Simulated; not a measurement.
**FeSb (P6_3/mmc): seeking the equilibrium cell**

Where does the pressure of FeSb (P6_3/mmc) vanish?

The COD entry's cell or inner coordinates are ideal or old and differ from later refinements, so a difference from it is no clean test against experiment.

Computed with an electronic-structure code (DFT PBE, scalar-relativistic, plane waves, PAW, unless a step's input says otherwise).

**1. The system as given**

Symmetry: P6_3/mmc, No. 194, hexagonal system. Conventional cell: a = 4.060 Å, b = 4.060 Å, c = 5.130 Å, α = 90.00°, β = 90.00°, γ = 120.00°. Fe (site symmetry -3m) has 2 Fe at 2.56 Å and 6 Sb at 2.67 Å as nearest neighbours. Sb (site symmetry -6m2) is surrounded by 6 Fe at 2.67 Å.

As a file:

```xyz
4
Lattice="4.0600 0.0000 0.0000 -2.0300 3.5161 0.0000 0.0000 0.0000 5.1300" Properties=species:S:1:pos:R:3 pbc="T T T"
Fe    0.0000    0.0000    0.0000
Fe    0.0000    0.0000    2.5650
Sb    0.0000    2.3440    1.2825
Sb    2.0300    1.1720    3.8475
```

The moments start at Fe 2.50 μB.

**2. First run, at the start cell**

input.yaml

```yaml
crystal:
  lattice:
    - [4.06, 0.0, 0.0]
    - [-2.03, 3.5160631394, 0.0]
    - [0.0, 0.0, 5.13]
  atoms:
    - { symbol: Fe, position: [0.0, 0.0, 0.0], spin: 2.5 }
    - { symbol: Fe, position: [0.0, 0.0, 0.5], spin: 2.5 }
    - { symbol: Sb, position: [0.3333333333, 0.6666666667, 0.25] }
    - { symbol: Sb, position: [0.6666666667, 0.3333333333, 0.75] }
basis:
  ecutwfc: 420
  ecutrho_ratio: 4
kpoints:
  mp_grid: { grid: [12, 12, 8] }
hamiltonian:
  xc: pbe
scf:
  occupations: { method: gaussian, width: 0.05 }
output:
  forces: true
  stress: true
  eigenvalues: true
  populations: true
magnetization:
  spin_polarized: true
relax:
  f_tol: 0.01
  max_steps: 60
  cell: { stress_tol: 0.04 }
```

Started as:

```
dft run input.yaml --threads 4 --pin off --max-ram 10240MiB --backend cpu --events-out ev --progress --plain --runs-dir out
```

The program printed:

```text
Warning: RAYON_NUM_THREADS=4 ignored (pool sized by the plan → 4); use --threads N
Engine: dft, aarch64-unknown-linux-gnu
Pseudopotentials: kind: paw
Pseudopotential: Fe, paw, valence charge 16, recommended cutoff 420 eV (normal), Fe.paw
Pseudopotential: Sb, paw, valence charge 15, recommended cutoff 420 eV (normal), Sb.paw
Functional definition: PBE
  parameter kappa = 0.804
  parameter beta = 0.06672455060314922
  exchange = pbe_x(kappa = kappa, mu = beta*pi^2/3)
  correlation = pbe_c(beta = beta)
Crystal: 4 atoms, lattice volume = 73.232 Å³
Basis set: ecut = 420 eV, 1421 PW (Γ), exchange–correlation on 60×60×72 points (8 copies of the dense FFT grid, shifted against one another)
Bands: 41, of which v1, the nominal top of the filled ones, is band 31 counted from 1 (30 counted from 0)
Symmetry: 24 space group operations
Space group: P63/mmc (ITA 194), of the structure as read, at distance tolerance 4.2e-5 Å
Magnetic group: BNS 194.263 (UNI 1493), of the structure as read, at distance tolerance 4.2e-5 Å
k-points: 95 of 1152
Non-local potential: Fe, projectors of the file, l = 0: 3, l = 1: 2, l = 2: 3, l = 3: 1
Non-local potential: Sb, projectors of the file, l = 0: 2, l = 1: 2, l = 2: 2, l = 3: 2
PAW form: soft (Blöchl's): semilocal exchange-correlation on the pseudo side does not see the compensation charge
PAW one-centre angular grid: Fe, 590 points (default); XC on 64 Gauss nodes
PAW one-centre angular grid: Sb, 590 points (default); XC on 64 Gauss nodes
Initial density: superposition of atomic densities (chi_scale 0.1, normalization cell)
Starting moments: Σ|m| = 5 μB on 2 of 4 sites
Initial wavefunctions: pseudopotential atomic-orbital guess
Functional: x = pbe(κ = 0.804, μ = 0.2195149727645171), c = pbe(β = 0.06672455060314922)
iter 1 solved again at ethr=1.83e-3 eV; its pass at ethr=3.10e-3 eV (dr2=1.13e0 eV) is discarded
SCF iter   1: F=—  HF=-21927.712168 eV  |F-HF|=—  |Δ(HF+E_count)|=         —  Δρ=2.14e-2 (↑1.59e-2 ↓2.14e-2)  dr2=1.15e0  dr2_m=4.56e-2  M=4.357 μB ∫|m|=4.939 μB  β_m=0.30  ethr=1.83e-3  ⟨swp⟩=1.1  Hψ=40277  notcnv=0
Mixer restart at iter 1: flushing history
preconditioner: auto → Kerker (q_TF=auto, 2.654 Å⁻¹)  [metal: Δε(μ)=0.002 eV  Ē_g=18.445 eV  σ=0.050 eV  W_gap=0.03  n_scr=22 (ndim 8)  ℏωp=29.4 eV  f_vac=0.000  D(μ)=6.05/eV (n_scr^D=72)]
spin=Collinear: Kerker preconditioning applied to the charge; magnetization (m = ρ↑ − ρ↓) channel mixes plain (no charge-response kernel on spin).
SCF iter   2: F=—  HF=-21928.382658 eV  |F-HF|=—  |Δ(HF+E_count)|=   6.70e-1  Δρ=1.73e-2 (↑1.32e-2 ↓1.73e-2)  dr2=1.13e0  dr2_m=2.63e-2  M=4.207 μB ∫|m|=4.859 μB  β_m=0.65  ethr=1.83e-3  ⟨swp⟩=2.0  Hψ=9614  notcnv=0
SCF iter   3: F=—  HF=-21929.507249 eV  |F-HF|=—  |Δ(HF+E_count)|=    1.12e0  Δρ=1.65e-2 (↑9.18e-3 ↓1.65e-2)  dr2=8.08e-1  dr2_m=4.11e-2  M=3.966 μB ∫|m|=4.685 μB  β_m=0.66  ethr=1.82e-3  ⟨swp⟩=2.3  Hψ=10621  notcnv=0  defer=151
SCF iter   4: F=—  HF=-21929.746680 eV  |F-HF|=—  |Δ(HF+E_count)|=   2.39e-1  Δρ=1.20e-2 (↑3.80e-3 ↓1.20e-2)  dr2=2.53e-1  dr2_m=2.41e-2  M=3.682 μB ∫|m|=4.392 μB  β_m=0.81  ethr=1.30e-3  ⟨swp⟩=2.1  Hψ=10694  notcnv=0  defer=725
SCF iter   5: F=—  HF=-21929.769528 eV  |F-HF|=—  |Δ(HF+E_count)|=         —  Δρ=2.45e-2 (↑2.45e-2 ↓6.64e-3)  dr2=2.24e-1  dr2_m=1.54e-1  M=3.039 μB ∫|m|=3.727 μB  β_m=0.81  ethr=4.08e-4  ⟨swp⟩=3.0  Hψ=12729  notcnv=0  defer=715
Mixer restart at iter 5: flushing history
SCF iter   6: F=—  HF=-21929.809197 eV  |F-HF|=—  |Δ(HF+E_count)|=   3.97e-2  Δρ=1.08e-2 (↑6.92e-3 ↓1.08e-2)  dr2=1.19e-1  dr2_m=3.77e-3  M=3.035 μB ∫|m|=3.712 μB  β_m=0.74  ethr=3.61e-4  ⟨swp⟩=3.0  Hψ=16683  notcnv=0  defer=727
SCF iter   7: F=—  HF=-21929.780996 eV  |F-HF|=—  |Δ(HF+E_count)|=   2.82e-2  Δρ=1.16e-2 (↑1.16e-2 ↓2.22e-3)  dr2=6.22e-2  dr2_m=2.86e-2  M=2.915 μB ∫|m|=3.581 μB  β_m=0.75  ethr=1.91e-4  ⟨swp⟩=3.0  Hψ=15499  notcnv=0  defer=730
SCF iter   8: F=—  HF=-21929.767571 eV  |F-HF|=—  |Δ(HF+E_count)|=   1.34e-2  Δρ=3.19e-3 (↑3.19e-3 ↓2.93e-3)  dr2=2.68e-4  dr2_m=6.19e-3  M=2.865 μB ∫|m|=3.522 μB  β_m=0.88  ethr=1.00e-4  ⟨swp⟩=2.0  Hψ=11390  notcnv=0  defer=733
SCF iter   9: F=—  HF=-21929.767108 eV  |F-HF|=—  |Δ(HF+E_count)|=   4.62e-4  Δρ=5.77e-4 (↑2.26e-4 ↓5.77e-4)  dr2=7.05e-4  dr2_m=2.66e-5  M=2.813 μB ∫|m|=3.453 μB  β_m=0.87  ethr=4.33e-7  ⟨swp⟩=2.0  Hψ=14322  notcnv=0  defer=733
SCF iter  10: F=—  HF=-21929.767197 eV  |F-HF|=—  |Δ(HF+E_count)|=   8.84e-5  Δρ=3.02e-4 (↑6.50e-5 ↓3.02e-4)  dr2=1.16e-4  dr2_m=1.57e-5  M=2.818 μB ∫|m|=3.458 μB  β_m=0.93  ethr=4.33e-7  ⟨swp⟩=1.0  Hψ=7802  notcnv=0  defer=733
SCF iter  11: F=—  HF=-21929.767193 eV  |F-HF|=—  |Δ(HF+E_count)|=   4.01e-6  Δρ=3.38e-5 (↑3.31e-5 ↓3.38e-5)  dr2=4.93e-6  dr2_m=3.51e-8  M=2.820 μB ∫|m|=3.459 μB  β_m=0.92  ethr=1.87e-7  ⟨swp⟩=1.0  Hψ=7798  notcnv=0  defer=733
SCF iter  12: F=—  HF=-21929.767192 eV  |F-HF|=—  |Δ(HF+E_count)|=   9.50e-7  Δρ=1.06e-5 (↑1.06e-5 ↓8.32e-6)  dr2=3.42e-7  dr2_m=8.36e-9  M=2.820 μB ∫|m|=3.459 μB  β_m=0.96  ethr=7.95e-9  ⟨swp⟩=2.6  Hψ=12270  notcnv=0  defer=733
SCF iter  13: F=-21929.767192 eV  HF=-21929.767192 eV  |F-HF|=2.06e-8  |Δ(HF+E_count)|=   9.48e-8  Δρ=5.05e-6 (↑5.05e-6 ↓4.29e-6)  dr2=6.82e-8  dr2_m=2.61e-10  M=2.820 μB ∫|m|=3.459 μB  ethr=1.61e-10  ⟨swp⟩=8.4  Hψ=34960  notcnv=0
SCF 1 converged in 13 iterations: F = -21929.767192 eV  dr2 = 6.82e-8
relax step   1: F+E_penalty+E_count = -21929.76719190 eV  Δ(F+E_penalty+E_count) = +0.000e0 eV  max|allowed force component| = 7.517e-18 eV/Å  Δτ_max = 0.0000 Å  P = -4.360 GPa  Ω = 73.232 Å³  (13 SCF iters, dr2 threshold 1.00e-7 eV, accepted)
[... from here on, the SCF cycles and remarks between the steps are left out ...]
relax step   2: F+E_penalty+E_count = -21929.81374470 eV  Δ(F+E_penalty+E_count) = -4.655e-2 eV  max|allowed force component| = 1.446e-17 eV/Å  Δτ_max = 0.0000 Å  P = +1.120 GPa  Ω = 69.386 Å³  energy of the carried Pulay correction = +1.542e-3 eV  (10 SCF iters, dr2 threshold 4.00e-7 eV, accepted)
relax step   3: F+E_penalty+E_count = -21929.81659203 eV  Δ(F+E_penalty+E_count) = -2.847e-3 eV  max|allowed force component| = 3.932e-17 eV/Å  Δτ_max = 0.0000 Å  P = +0.055 GPa  Ω = 70.152 Å³  energy of the carried Pulay correction = +1.234e-3 eV  (11 SCF iters, dr2 threshold 4.00e-7 eV, accepted)
relax step   4: F+E_penalty+E_count = -21929.81669285 eV  Δ(F+E_penalty+E_count) = -1.008e-4 eV  max|allowed force component| = 4.626e-17 eV/Å  Δτ_max = 0.0000 Å  P = +0.033 GPa  Ω = 70.201 Å³  energy of the carried Pulay correction = +1.217e-3 eV  (9 SCF iters, dr2 threshold 5.74e-8 eV, accepted)
relax step   5: F+E_penalty+E_count = -21929.81538910 eV  Δ(F+E_penalty+E_count) = +1.304e-3 eV  max|allowed force component| = 4.452e-17 eV/Å  Δτ_max = 0.0000 Å  P = +0.045 GPa  Ω = 70.201 Å³  stress off target by 5.03e-2 GPa  SCF on the basis re-selected at this cell (its energy is not comparable with the rows above)  (11 SCF iters)
relax step   6: F+E_penalty+E_count = -21929.81538028 eV  Δ(F+E_penalty+E_count) = +8.825e-6 eV  max|allowed force component| = 2.082e-17 eV/Å  Δτ_max = 0.0000 Å  P = +0.003 GPa  Ω = 70.232 Å³  energy of the carried Pulay correction = -1.346e-5 eV  (8 SCF iters, dr2 threshold 6.32e-9 eV, accepted)
relax step   7: F+E_penalty+E_count = -21929.81539400 eV  Δ(F+E_penalty+E_count) = -1.373e-5 eV  max|allowed force component| = 3.296e-17 eV/Å  Δτ_max = 0.0000 Å  P = +0.003 GPa  Ω = 70.232 Å³  stress off target by 4.27e-3 GPa  SCF on the basis re-selected at this cell (its energy is not comparable with the rows above)  (6 SCF iters)
basis re-selected at this cell: Δ(F+E_penalty+E_count) = -1.373e-5 eV, ΔP = -0.000 GPa vs the last step (what re-selecting the basis moved, of the pressure what is left beyond the Pulay correction that the steps carried, after the strain that the cell walked since its last selection, with what the two solves' SCF thresholds leave and, on support functions, any second-order correction that the steps lacked; it is no measure of the basis error at this ecutwfc). This SCF's stress stands 4.27e-3 GPa from its target on what of the cell is left free (relax.cell.stress_tol is 4.00e-2 GPa) and its largest allowed force component is 3.30e-17 eV/Å (relax.f_tol is 1.00e-2 eV/Å): within both
SCF converged after 6 iterations
Magnetization: 2.6123 μB (32.3061 up, 29.6939 down)
Absolute magnetization: 3.1752 μB (∫|ρ↑−ρ↓|, with the PAW one-centre terms)
Spin contamination: 0.0943 ħ² per cell (⟨S²⟩ above its minimum at these occupations)
Per-site moments (μB) at R_I (Å): [(1.4142564779745894, 1.031997347895372), (1.4142564779745896, 1.031997347895372), (-0.05993159858052539, 1.0888226075205885), (-0.05993159858052505, 1.0888226075205885)]
Free energy (F): -21929.815394 eV
Harris-Foulkes:  -21929.815394 eV  (|F-HF|=7.28e-12)
Internal energy: -21929.808615 eV  (E = F + TS)
E sigma→0 (E₀):  -21929.812004 eV
Entropy (-TS):   -0.006779 eV (-1.695 meV/atom)
Fermi energy:    14.990554 eV
--- Per-component energies (eV) ---
  E_band       = -717.370691
  E_kinetic    = 1124.788561
  E_local      = -7828.079860  (includes V_loc(G=0)·N_el)
  E_nonlocal   = 1166.997675
  E_hartree    = 3458.339100
  E_xc         = -514.358659
  E_vxc        = -498.761194  (∫ρ·V_xc dr)
  E_paw        = -11890.250961  (= ΣΔE_a)
  E_vpaw       = -1598.995963  (= ΣTr[D̂ρ^β])
  E_aug_tail   = 0.001601  (compensation charges beyond the density's cutoff)
  E_ewald      = -7447.246071
  E_smearing   = -0.006779  (= −TS)
  E_closure    = 0.000000  (closes the sum)
  Σ components = -21929.815394   (vs F -21929.815394, Δ=0.00e0)
--- Forces (eV/Å), atoms counted from 1 ---
  atom   1  Fe    -0.00000000     0.00000000    -0.00000000
  atom   2  Fe    -0.00000000     0.00000000     0.00000000
  atom   3  Sb     0.00000000    -0.00000000     0.00000000
  atom   4  Sb    -0.00000000     0.00000000    -0.00000000
  max |Σ_I F_I| component: 6.94e-18 eV/Å
--- Stress (GPa, compression-positive) ---
        0.002342      -0.000000      -0.000000
       -0.000000       0.002342      -0.000000
       -0.000000      -0.000000       0.004270
  P = ⅓ Tr σ = 0.0030 GPa (0.030 kbar)
--- Band table (eV; the first three rows and the last of 190) ---
  k-point 0 ↑: bands = ["-72.3753", "-72.3470", "-38.7946", "-38.5536", "-38.3487", "-38.3487", "-38.3227", "-38.3227", "-13.9973", "-13.9973", "-13.9801", "-13.9592", "-13.9338", "-13.9338", "-13.9097", "-13.9097", "-13.9074", "-13.9074", "2.4582", "7.1718", "9.3301", "11.1108", "11.1108", "11.9859", "12.4999", "12.4999", "13.5172", "13.5172", "14.1493", "14.1493", "15.6736", "15.6736", "16.0917", "18.0188", "18.0344", "18.0344", "19.1410", "20.8219", "21.6149", "21.6149", "23.5338"]
[... 3 lines left out ...]
--- Relaxed structure (5 steps of the walk, 5 accepted, 2 SCFs on fresh bases) ---
  F+E_penalty+E_count = -21929.81539400 eV   max|allowed force component| = 3.296e-17 eV/Å   (the final SCF, on the basis selected at the relaxed cell)
  cell:  # Å, volume = 70.2322 Å³
    - [4.025877811110089, 4.812570056743407e-33, 5.606877736011736e-34]
    - [-2.0129389055550444, 3.4865124569534265, 1.5127376255937253e-34]
    - [7.084552410245399e-34, 7.871724900272664e-34, 5.0036235049472575]
  atoms:
    - { symbol: Fe, position: [3.622051730950278e-34, 1.2315946227887751e-34, -6.257082340439361e-36] }
    - { symbol: Fe, position: [3.855508237118099e-34, -1.5757671256861713e-35, 0.5] }
    - { symbol: Sb, position: [0.3333333333333333, 0.6666666666666667, 0.25] }
    - { symbol: Sb, position: [0.6666666666666667, 0.33333333333333326, 0.7499999999999999] }
--- Löwdin populations: 4 sites ---
  site symbol       q [e]    m [muB]
     0     Fe     15.7750     1.4499
     1     Fe     15.7750     1.4499
     2     Sb     15.0021    -0.1233
     3     Sb     15.0021    -0.1233
  spilling = 0.007191 (of n_electrons = 62.000000)
```

Run time: 85 s. Hardware: 4 threads of Arm Neoverse V1, shared host; peak memory 0.72 GiB.

Step by step:

```
step  energy from step 1 (meV/atom)  largest force component (eV/Å)  pressure (GPa)  volume (Å³/atom)
   1                            0.0                           0.000           -4.36            18.308
   2                          -11.6                           0.000            1.12            17.347
   3                          -12.4                           0.000            0.05            17.538
   4                          -12.4                           0.000            0.03            17.550
   5                          -12.0                           0.000            0.04            17.550
   6                          -12.0                           0.000            0.00            17.558
   7                          -12.1                           0.000            0.00            17.558
```

Step 1 is the start. Step 5 repeats a cell on a basis chosen anew, so the energy can jump there without a move. Step 7 repeats the geometry before it on a plane-wave basis chosen anew for the final cell, which leaves the energy as it was.

This gives: volume 17.558 Å³/atom, pressure 0.00 GPa, metallic, moments in the atoms' spheres Fe 1.41; Sb -0.06 μB.

**3. What came out**

| quantity | value |
| --- | --- |
| volume | 17.558 Å³/atom |
| pressure | 0.00 GPa |
| conventional cell | a = 4.026 Å, b = 4.026 Å, c = 5.004 Å, α = 90.00°, β = 90.00°, γ = 120.00° |
| gap on the mesh | none (metal) |
| moments in the spheres | Fe 1.41; Sb -0.06 μB |

The volume went from 18.31 to 17.56 Å³/atom (-4.1 %), where 0.00 GPa is left. Only the order of the starting moments is followed; others weren't tried in this session. Spin–orbit coupling is left out, though the cell holds Sb; it can open a gap where p bands cross.
